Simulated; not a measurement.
# GaP2H (singlet): PBE, revPBE, r2SCAN, PBE0, B3LYP, B2PLYP, RKS PBE0 over vertical spin and charge gaps and displaced geometries, cc-pVDZ

Aim: run GaP2H (singlet) with these functionals over vertical spin and charge gaps and displaced geometries, and hold them against the top wave-function level at the same points.

Computed with an electronic-structure code, Gaussian basis. Level: cc-pVDZ, all electrons in the functionals, frozen cores in the correlation of double hybrids and RPA.

The runs, in order: PBE, revPBE, r2SCAN, PBE0, B3LYP, B2PLYP, RKS PBE0, at charge 0, singlet; charge 0, triplet; charge 1, doublet; displaced geometry v1; displaced geometry v2 (not every functional at every point).

19 further runs of the same task are left out: 8 that didn't finish, 11 set aside as unsound or not needed.

### Step 1. What is computed

The geometry is a PBE0/def2-TZVP stationary point (not a proven minimum). No spin-orbit coupling is included. The filled d shell of Ga may be among the frozen orbitals whatever the setting's name suggests; the logs give the count.

4 atoms, charge 0, spin multiplicity 1.

Atoms are counted from 1 here; the program's logs count them from 0.

Bond lengths: P1–Ga2 2.148 Å, Ga2–P3 2.183 Å, P3–H4 1.429 Å. Angles: P1–Ga2–P3 178.2°, Ga2–P3–H4 88.9°.

No dispersion term is added. B3LYP takes the VWN-RPA correlation.

The geometry shown and the zero of energy belong to the point charge 0, singlet. The yardstick, UCCSD(T), and other wave-function levels (R restricted, U unrestricted, valence and pair active spaces) come from earlier runs.

### Step 2. PBE, charge 0, singlet

in.yaml

```yaml
crystal:
  periodic: [false, false, false]
  atoms:
    - {symbol: P, position_ang: [-0.000031, -0.309074, 2.707582]}
    - {symbol: Ga, position_ang: [0.000074, -0.319915, 0.559582]}
    - {symbol: P, position_ang: [-0.000027, -0.399703, -1.621745]}
    - {symbol: H, position_ang: [-0.000015, 1.028693, -1.645420]}
basis:
  gaussian: {orbitals: cc-pVDZ}
magnetization: {spin_polarized: true, initial_magnetization: 0}
hamiltonian: {xc: {name: PBE}}
output: {orbitals: {seedname: orbitals}}
```

Started as:

```console
> dft run in.yaml --threads 1 --pin off --events-out ev --progress --plain --max-ram 2393MiB
```

Standard output, shortened:

```text
Functional definition: PBE
  name "PBE"
  cite "Perdew, Burke & Ernzerhof, Phys. Rev. Lett. 77, 3865 (1996) doi:10.1103/PhysRevLett.77.3865"
  parent pbe
[...]
754 factors; integrals over basis functions are off by at most 9.6e-4 eV
[...]
mean field -70952.70729904 eV, -2607.4638997674 hartree, gradient 1.9e-6 eV, S^2 0.908646; 11 other end points of the search recorded, 0 dependent functions left out
reference -70952.70733107 eV, -2607.4639009446 hartree; 31, 31 occupied and 37, 37 virtual orbitals, 754 factors
Total energy: -70952.70733107 eV, -2607.4639009446 hartree
```

Wall time 20 s (1 thread of Arm Neoverse V2, shared host).

From the report: ⟨S²⟩ of the determinant 0.909 (pure singlet: 0.00). The determinant is far from a pure spin state, so its energy mixes those of several spin states (harmless only where they are near-degenerate, as at dissociation).

### Step 3. PBE, charge 0, triplet

Edit in.yaml of step 2 so:

```diff
@@ -9,3 +9,3 @@
   gaussian: {orbitals: cc-pVDZ}
-magnetization: {spin_polarized: true, initial_magnetization: 0}
+magnetization: {spin_polarized: true, initial_magnetization: 2}
 hamiltonian: {xc: {name: PBE}}
```

Launched as before.

Standard output, shortened:

```text
Functional definition: PBE
  name "PBE"
  cite "Perdew, Burke & Ernzerhof, Phys. Rev. Lett. 77, 3865 (1996) doi:10.1103/PhysRevLett.77.3865"
  parent pbe
[...]
754 factors; integrals over basis functions are off by at most 9.6e-4 eV
[...]
mean field -70952.85148538 eV, -2607.4691985176 hartree, gradient 9.7e-6 eV, S^2 2.017395; 6 other end points of the search recorded, 0 dependent functions left out
reference -70952.85151781 eV, -2607.4691997094 hartree; 32, 30 occupied and 36, 38 virtual orbitals, 754 factors
Total energy: -70952.85151781 eV, -2607.4691997094 hartree
```

Run time: 6 s. Hardware: 1 thread of Arm Neoverse V2, shared host.

From the report: ⟨S²⟩ of the determinant 2.017 (pure triplet: 2.00).

From charge 0, singlet: -3.3 kcal/mol.

### Step 4. PBE, charge 1, doublet

Edit in.yaml of step 3 so:

```diff
@@ -9,3 +9,4 @@
   gaussian: {orbitals: cc-pVDZ}
-magnetization: {spin_polarized: true, initial_magnetization: 2}
+total_charge: 1
+magnetization: {spin_polarized: true, initial_magnetization: 1}
 hamiltonian: {xc: {name: PBE}}
```

Same command.

Standard output, shortened:

```text
Functional definition: PBE
  name "PBE"
  cite "Perdew, Burke & Ernzerhof, Phys. Rev. Lett. 77, 3865 (1996) doi:10.1103/PhysRevLett.77.3865"
  parent pbe
[...]
754 factors; integrals over basis functions are off by at most 9.6e-4 eV
[...]
mean field -70944.85520743 eV, -2607.1753407231 hartree, gradient 4.4e-5 eV, S^2 1.547077; 7 other end points of the search recorded, 0 dependent functions left out
reference -70944.85524109 eV, -2607.1753419601 hartree; 31, 30 occupied and 37, 38 virtual orbitals, 754 factors
Total energy: -70944.85524109 eV, -2607.1753419601 hartree
```

Wall time 11 s (1 thread of Arm Neoverse V2, shared host).

From the report: ⟨S²⟩ of the determinant 1.547 (pure doublet: 0.75). The determinant is far from a pure spin state, so its energy mixes those of several spin states (harmless only where they are near-degenerate, as at dissociation).

From charge 0, singlet: +181.1 kcal/mol.

### Step 5. PBE, displaced geometry v1

in.yaml

```yaml
crystal:
  periodic: [false, false, false]
  atoms:
    - {symbol: P, position_ang: [0.002306, -0.310919, 2.729803]}
    - {symbol: Ga, position_ang: [0.001578, -0.337902, 0.570650]}
    - {symbol: P, position_ang: [0.049441, -0.358380, -1.653290]}
    - {symbol: H, position_ang: [-0.053324, 1.007201, -1.647163]}
basis:
  gaussian: {orbitals: cc-pVDZ}
magnetization: {spin_polarized: true, initial_magnetization: 0}
hamiltonian: {xc: {name: PBE}}
output: {orbitals: {seedname: orbitals}}
```

Launched as before.

Standard output, shortened:

```text
Functional definition: PBE
  name "PBE"
  cite "Perdew, Burke & Ernzerhof, Phys. Rev. Lett. 77, 3865 (1996) doi:10.1103/PhysRevLett.77.3865"
  parent pbe
[...]
753 factors; integrals over basis functions are off by at most 1.2e-3 eV
[...]
mean field -70952.66310283 eV, -2607.4622755867 hartree, gradient 7.1e-6 eV, S^2 0.930224; 11 other end points of the search recorded, 0 dependent functions left out
reference -70952.66313498 eV, -2607.4622767681 hartree; 31, 31 occupied and 37, 37 virtual orbitals, 753 factors
Total energy: -70952.66313498 eV, -2607.4622767681 hartree
```

Wall time 18 s (1 thread of Arm Neoverse V2, shared host).

From the report: ⟨S²⟩ of the determinant 0.930 (pure singlet: 0.00). The determinant is far from a pure spin state, so its energy mixes those of several spin states (harmless only where they are near-degenerate, as at dissociation).

From charge 0, singlet: +1.0 kcal/mol.

### Step 6. PBE, displaced geometry v2

in.yaml

```yaml
crystal:
  periodic: [false, false, false]
  atoms:
    - {symbol: P, position_ang: [0.064537, -0.285325, 2.698424]}
    - {symbol: Ga, position_ang: [-0.100232, -0.287793, 0.562017]}
    - {symbol: P, position_ang: [-0.023713, -0.400004, -1.627490]}
    - {symbol: H, position_ang: [0.059408, 0.973122, -1.632951]}
basis:
  gaussian: {orbitals: cc-pVDZ}
magnetization: {spin_polarized: true, initial_magnetization: 0}
hamiltonian: {xc: {name: PBE}}
output: {orbitals: {seedname: orbitals}}
```

Launched as before.

Standard output, shortened:

```text
Functional definition: PBE
  name "PBE"
  cite "Perdew, Burke & Ernzerhof, Phys. Rev. Lett. 77, 3865 (1996) doi:10.1103/PhysRevLett.77.3865"
  parent pbe
[...]
753 factors; integrals over basis functions are off by at most 1.2e-3 eV
[...]
mean field -70952.64296454 eV, -2607.4615355180 hartree, gradient 1.1e-6 eV, S^2 0.909816; 11 other end points of the search recorded, 0 dependent functions left out
reference -70952.64299673 eV, -2607.4615367009 hartree; 31, 31 occupied and 37, 37 virtual orbitals, 753 factors
Total energy: -70952.64299673 eV, -2607.4615367009 hartree
```

Wall time 21 s (1 thread of Arm Neoverse V2, shared host).

From the report: ⟨S²⟩ of the determinant 0.910 (pure singlet: 0.00). The determinant is far from a pure spin state, so its energy mixes those of several spin states (harmless only where they are near-degenerate, as at dissociation).

From charge 0, singlet: +1.5 kcal/mol.

### Step 7. revPBE, charge 0, singlet

in.yaml

```yaml
crystal:
  periodic: [false, false, false]
  atoms:
    - {symbol: P, position_ang: [-0.000031, -0.309074, 2.707582]}
    - {symbol: Ga, position_ang: [0.000074, -0.319915, 0.559582]}
    - {symbol: P, position_ang: [-0.000027, -0.399703, -1.621745]}
    - {symbol: H, position_ang: [-0.000015, 1.028693, -1.645420]}
basis:
  gaussian: {orbitals: cc-pVDZ}
magnetization: {spin_polarized: true, initial_magnetization: 0}
hamiltonian: {xc: {name: revPBE}}
```

The command is unchanged.

Standard output, shortened:

```text
Functional definition: revPBE
  name "revPBE"
  cite "Zhang & Yang, Phys. Rev. Lett. 80, 890 (1998) doi:10.1103/PhysRevLett.80.890"
  cite "Perdew, Burke & Ernzerhof, Phys. Rev. Lett. 77, 3865 (1996) doi:10.1103/PhysRevLett.77.3865"
[...]
754 factors; integrals over basis functions are off by at most 9.6e-4 eV
[...]
mean field -70961.96077741 eV, -2607.8039588253 hartree, gradient 2.3e-6 eV, S^2 0.942915; 11 other end points of the search recorded, 0 dependent functions left out
reference -70961.96081744 eV, -2607.8039602963 hartree; 31, 31 occupied and 37, 37 virtual orbitals, 754 factors
Total energy: -70961.96081744 eV, -2607.8039602963 hartree
```

Wall time 23 s (1 thread of Arm Neoverse V2, shared host).

From the report: ⟨S²⟩ of the determinant 0.943 (pure singlet: 0.00). The determinant is far from a pure spin state, so its energy mixes those of several spin states (harmless only where they are near-degenerate, as at dissociation).

### Step 8. revPBE, displaced geometry v1

in.yaml

```yaml
crystal:
  periodic: [false, false, false]
  atoms:
    - {symbol: P, position_ang: [0.002306, -0.310919, 2.729803]}
    - {symbol: Ga, position_ang: [0.001578, -0.337902, 0.570650]}
    - {symbol: P, position_ang: [0.049441, -0.358380, -1.653290]}
    - {symbol: H, position_ang: [-0.053324, 1.007201, -1.647163]}
basis:
  gaussian: {orbitals: cc-pVDZ}
magnetization: {spin_polarized: true, initial_magnetization: 0}
hamiltonian: {xc: {name: revPBE}}
```

The command is unchanged.

Standard output, shortened:

```text
Functional definition: revPBE
  name "revPBE"
  cite "Zhang & Yang, Phys. Rev. Lett. 80, 890 (1998) doi:10.1103/PhysRevLett.80.890"
  cite "Perdew, Burke & Ernzerhof, Phys. Rev. Lett. 77, 3865 (1996) doi:10.1103/PhysRevLett.77.3865"
[...]
753 factors; integrals over basis functions are off by at most 1.2e-3 eV
[...]
mean field -70961.92552823 eV, -2607.8026634419 hartree, gradient 4.7e-6 eV, S^2 0.961849; 11 other end points of the search recorded, 0 dependent functions left out
reference -70961.92556841 eV, -2607.8026649184 hartree; 31, 31 occupied and 37, 37 virtual orbitals, 753 factors
Total energy: -70961.92556841 eV, -2607.8026649184 hartree
```

It took 17 s on 1 thread of Arm Neoverse V2, shared host.

From the report: ⟨S²⟩ of the determinant 0.962 (pure singlet: 0.00). The determinant is far from a pure spin state, so its energy mixes those of several spin states (harmless only where they are near-degenerate, as at dissociation).

From charge 0, singlet: +0.8 kcal/mol.

### Step 9. r2SCAN, charge 0, singlet

in.yaml

```yaml
crystal:
  periodic: [false, false, false]
  atoms:
    - {symbol: P, position_ang: [-0.000031, -0.309074, 2.707582]}
    - {symbol: Ga, position_ang: [0.000074, -0.319915, 0.559582]}
    - {symbol: P, position_ang: [-0.000027, -0.399703, -1.621745]}
    - {symbol: H, position_ang: [-0.000015, 1.028693, -1.645420]}
basis:
  gaussian: {orbitals: cc-pVDZ}
magnetization: {spin_polarized: true, initial_magnetization: 0}
hamiltonian: {xc: {name: r2SCAN}}
output: {forces: true}
```

Same command.

Standard output:

```text
Functional definition: r2SCAN
  name "r2SCAN"
  cite "Furness, Kaplan, Ning, Perdew & Sun, J. Phys. Chem. Lett. 11, 8208 (2020) doi:10.1021/acs.jpclett.0c02405"
  cite "Furness, Kaplan, Ning, Perdew & Sun, J. Phys. Chem. Lett. 11, 9248 (2020) doi:10.1021/acs.jpclett.0c03077"
  parent r2scan
  parameter k0 = 0.174
  parameter k1 = 0.065
  parameter a1 = 4.9479
  exchange = r2scan_x(k0 = k0, k1 = k1, a1 = a1)
  correlation = r2scan_c
754 factors; integrals over basis functions are off by at most 9.6e-4 eV
mean field evaluation 1: about -70966.0084 eV, gradient 1.2e1 eV
mean field evaluation 2: about -70963.3740 eV, gradient 2.0e1 eV
mean field evaluation 4: about -70966.6891 eV, gradient 4.5e0 eV
mean field evaluation 8: about -70966.8426 eV, gradient 2.7e0 eV
mean field evaluation 16: about -70967.1269 eV, gradient 1.6e0 eV
mean field evaluation 32: about -70967.4109 eV, gradient 4.1e-3 eV
mean field evaluation 64: about -70967.2705 eV, gradient 1.3e0 eV
mean field evaluation 96: about -70967.4021 eV, gradient 1.3e-1 eV
mean field -70967.41093822 eV, -2608.0042485408 hartree, gradient 3.2e-6 eV, S^2 1.032099; 7 other end points of the search recorded, 0 dependent functions left out
the calculation of the forces begins
reference -70967.41094943 eV, -2608.0042489526 hartree; 31, 31 occupied and 37, 37 virtual orbitals, 754 factors
Total energy: -70967.41094943 eV, -2608.0042489526 hartree
Atom 0 at    -0.000031    -0.309074     2.707582 Å, force     0.000019    -0.002537     0.659674 eV/Å
Atom 1 at     0.000074    -0.319915     0.559582 Å, force    -0.000044     0.066351    -0.095426 eV/Å
Atom 2 at    -0.000027    -0.399703    -1.621745 Å, force     0.000016    -0.360462    -0.616444 eV/Å
Atom 3 at    -0.000015     1.028693    -1.645420 Å, force     0.000008     0.296648     0.052195 eV/Å
Dipole moment:     0.000030     0.108417    -0.116798 e Å
```

Wall time 46 s (1 thread of Arm Neoverse V2, shared host).

From the report: ⟨S²⟩ of the determinant 1.032 (pure singlet: 0.00). The determinant is far from a pure spin state, so its energy mixes those of several spin states (harmless only where they are near-degenerate, as at dissociation).

### Step 10. r2SCAN, charge 0, triplet

Edit in.yaml of step 9 so:

```diff
@@ -9,3 +9,3 @@
   gaussian: {orbitals: cc-pVDZ}
-magnetization: {spin_polarized: true, initial_magnetization: 0}
+magnetization: {spin_polarized: true, initial_magnetization: 2}
 hamiltonian: {xc: {name: r2SCAN}}
```

The command is unchanged.

Standard output:

```text
Functional definition: r2SCAN
  name "r2SCAN"
  cite "Furness, Kaplan, Ning, Perdew & Sun, J. Phys. Chem. Lett. 11, 8208 (2020) doi:10.1021/acs.jpclett.0c02405"
  cite "Furness, Kaplan, Ning, Perdew & Sun, J. Phys. Chem. Lett. 11, 9248 (2020) doi:10.1021/acs.jpclett.0c03077"
  parent r2scan
  parameter k0 = 0.174
  parameter k1 = 0.065
  parameter a1 = 4.9479
  exchange = r2scan_x(k0 = k0, k1 = k1, a1 = a1)
  correlation = r2scan_c
754 factors; integrals over basis functions are off by at most 9.6e-4 eV
mean field evaluation 1: about -70966.0150 eV, gradient 1.4e1 eV
mean field evaluation 2: about -70951.0021 eV, gradient 4.1e1 eV
mean field evaluation 4: about -70967.0083 eV, gradient 7.5e0 eV
mean field evaluation 8: about -70967.5719 eV, gradient 1.5e-1 eV
mean field evaluation 16: about -70967.5724 eV, gradient 3.2e-4 eV
mean field evaluation 32: about -70967.4088 eV, gradient 8.8e-1 eV
mean field -70967.57240703 eV, -2608.0101824101 hartree, gradient 1.9e-5 eV, S^2 2.044819; 4 other end points of the search recorded, 0 dependent functions left out
the calculation of the forces begins
reference -70967.57241819 eV, -2608.0101828203 hartree; 32, 30 occupied and 36, 38 virtual orbitals, 754 factors
Total energy: -70967.57241819 eV, -2608.0101828203 hartree
Atom 0 at    -0.000031    -0.309074     2.707582 Å, force     0.000003    -0.002457     0.948762 eV/Å
Atom 1 at     0.000074    -0.319915     0.559582 Å, force    -0.000038     0.065817    -0.655735 eV/Å
Atom 2 at    -0.000027    -0.399703    -1.621745 Å, force     0.000026    -0.365678    -0.357511 eV/Å
Atom 3 at    -0.000015     1.028693    -1.645420 Å, force     0.000009     0.302318     0.064483 eV/Å
Dipole moment:     0.000030     0.106114     0.000084 e Å
```

Run time: 12 s. Hardware: 1 thread of Arm Neoverse V2, shared host.

From the report: ⟨S²⟩ of the determinant 2.045 (pure triplet: 2.00).

From charge 0, singlet: -3.7 kcal/mol.

### Step 11. r2SCAN, charge 1, doublet

Edit in.yaml of step 10 so:

```diff
@@ -9,3 +9,4 @@
   gaussian: {orbitals: cc-pVDZ}
-magnetization: {spin_polarized: true, initial_magnetization: 2}
+total_charge: 1
+magnetization: {spin_polarized: true, initial_magnetization: 1}
 hamiltonian: {xc: {name: r2SCAN}}
```

Launched as before.

Standard output:

```text
Functional definition: r2SCAN
  name "r2SCAN"
  cite "Furness, Kaplan, Ning, Perdew & Sun, J. Phys. Chem. Lett. 11, 8208 (2020) doi:10.1021/acs.jpclett.0c02405"
  cite "Furness, Kaplan, Ning, Perdew & Sun, J. Phys. Chem. Lett. 11, 9248 (2020) doi:10.1021/acs.jpclett.0c03077"
  parent r2scan
  parameter k0 = 0.174
  parameter k1 = 0.065
  parameter a1 = 4.9479
  exchange = r2scan_x(k0 = k0, k1 = k1, a1 = a1)
  correlation = r2scan_c
754 factors; integrals over basis functions are off by at most 9.6e-4 eV
mean field evaluation 1: about -70953.2723 eV, gradient 2.4e1 eV
mean field evaluation 2: about -70882.4134 eV, gradient 7.8e1 eV
mean field evaluation 4: about -70958.5609 eV, gradient 6.5e0 eV
mean field evaluation 8: about -70959.5217 eV, gradient 1.2e0 eV
mean field evaluation 16: about -70959.5632 eV, gradient 1.1e-3 eV
mean field evaluation 32: about -70959.5632 eV, gradient 5.9e-3 eV
mean field evaluation 64: about -70959.2988 eV, gradient 1.1e-7 eV
mean field -70959.56323084 eV, -2607.7158506138 hartree, gradient 3.4e-5 eV, S^2 1.645902; 5 other end points of the search recorded, 0 dependent functions left out
the calculation of the forces begins
reference -70959.56324263 eV, -2607.7158510471 hartree; 31, 30 occupied and 37, 38 virtual orbitals, 754 factors
Total energy: -70959.56324263 eV, -2607.7158510471 hartree
Atom 0 at    -0.000031    -0.309074     2.707582 Å, force    -0.000049    -0.007498     1.920206 eV/Å
Atom 1 at     0.000074    -0.319915     0.559582 Å, force     0.000061     0.099068    -0.736186 eV/Å
Atom 2 at    -0.000027    -0.399703    -1.621745 Å, force    -0.000021    -0.409745    -1.226595 eV/Å
Atom 3 at    -0.000015     1.028693    -1.645420 Å, force     0.000009     0.318175     0.042575 eV/Å
Dipole moment:     0.000022     0.128576     0.006571 e Å
```

It took 51 s on 1 thread of Arm Neoverse V2, shared host.

From the report: ⟨S²⟩ of the determinant 1.646 (pure doublet: 0.75). The determinant is far from a pure spin state, so its energy mixes those of several spin states (harmless only where they are near-degenerate, as at dissociation).

From charge 0, singlet: +181.0 kcal/mol.

### Step 12. r2SCAN, displaced geometry v1

in.yaml

```yaml
crystal:
  periodic: [false, false, false]
  atoms:
    - {symbol: P, position_ang: [0.002306, -0.310919, 2.729803]}
    - {symbol: Ga, position_ang: [0.001578, -0.337902, 0.570650]}
    - {symbol: P, position_ang: [0.049441, -0.358380, -1.653290]}
    - {symbol: H, position_ang: [-0.053324, 1.007201, -1.647163]}
basis:
  gaussian: {orbitals: cc-pVDZ}
magnetization: {spin_polarized: true, initial_magnetization: 0}
hamiltonian: {xc: {name: r2SCAN}}
output: {forces: true}
```

Same command.

Standard output:

```text
Functional definition: r2SCAN
  name "r2SCAN"
  cite "Furness, Kaplan, Ning, Perdew & Sun, J. Phys. Chem. Lett. 11, 8208 (2020) doi:10.1021/acs.jpclett.0c02405"
  cite "Furness, Kaplan, Ning, Perdew & Sun, J. Phys. Chem. Lett. 11, 9248 (2020) doi:10.1021/acs.jpclett.0c03077"
  parent r2scan
  parameter k0 = 0.174
  parameter k1 = 0.065
  parameter a1 = 4.9479
  exchange = r2scan_x(k0 = k0, k1 = k1, a1 = a1)
  correlation = r2scan_c
753 factors; integrals over basis functions are off by at most 1.2e-3 eV
mean field evaluation 1: about -70965.8411 eV, gradient 1.2e1 eV
mean field evaluation 2: about -70960.7977 eV, gradient 2.4e1 eV
mean field evaluation 4: about -70966.2817 eV, gradient 7.2e0 eV
mean field evaluation 8: about -70963.6872 eV, gradient 1.2e1 eV
mean field evaluation 16: about -70966.9548 eV, gradient 8.1e-1 eV
mean field evaluation 32: about -70967.3698 eV, gradient 1.4e-2 eV
mean field evaluation 64: about -70967.2114 eV, gradient 7.7e-2 eV
mean field evaluation 96: about -70967.2884 eV, gradient 3.2e-1 eV
mean field -70967.36976010 eV, -2608.0027352727 hartree, gradient 3.6e-6 eV, S^2 1.031872; 9 other end points of the search recorded, 0 dependent functions left out
the calculation of the forces begins
reference -70967.36977132 eV, -2608.0027356849 hartree; 31, 31 occupied and 37, 37 virtual orbitals, 753 factors
Total energy: -70967.36977132 eV, -2608.0027356849 hartree
Atom 0 at     0.002306    -0.310919     2.729803 Å, force    -0.009325    -0.022922     0.406826 eV/Å
Atom 1 at     0.001578    -0.337902     0.570650 Å, force     0.015028     0.082531    -0.356452 eV/Å
Atom 2 at     0.049441    -0.358380    -1.653290 Å, force     0.126024    -1.783441    -0.110149 eV/Å
Atom 3 at    -0.053324     1.007201    -1.647163 Å, force    -0.131727     1.723832     0.059775 eV/Å
Dipole moment:    -0.013252     0.104627    -0.141257 e Å
```

Run time: 50 s. Hardware: 1 thread of Arm Neoverse V2, shared host.

From the report: ⟨S²⟩ of the determinant 1.032 (pure singlet: 0.00). The determinant is far from a pure spin state, so its energy mixes those of several spin states (harmless only where they are near-degenerate, as at dissociation).

From charge 0, singlet: +0.9 kcal/mol.

(Part 1 of 3 ends here.)
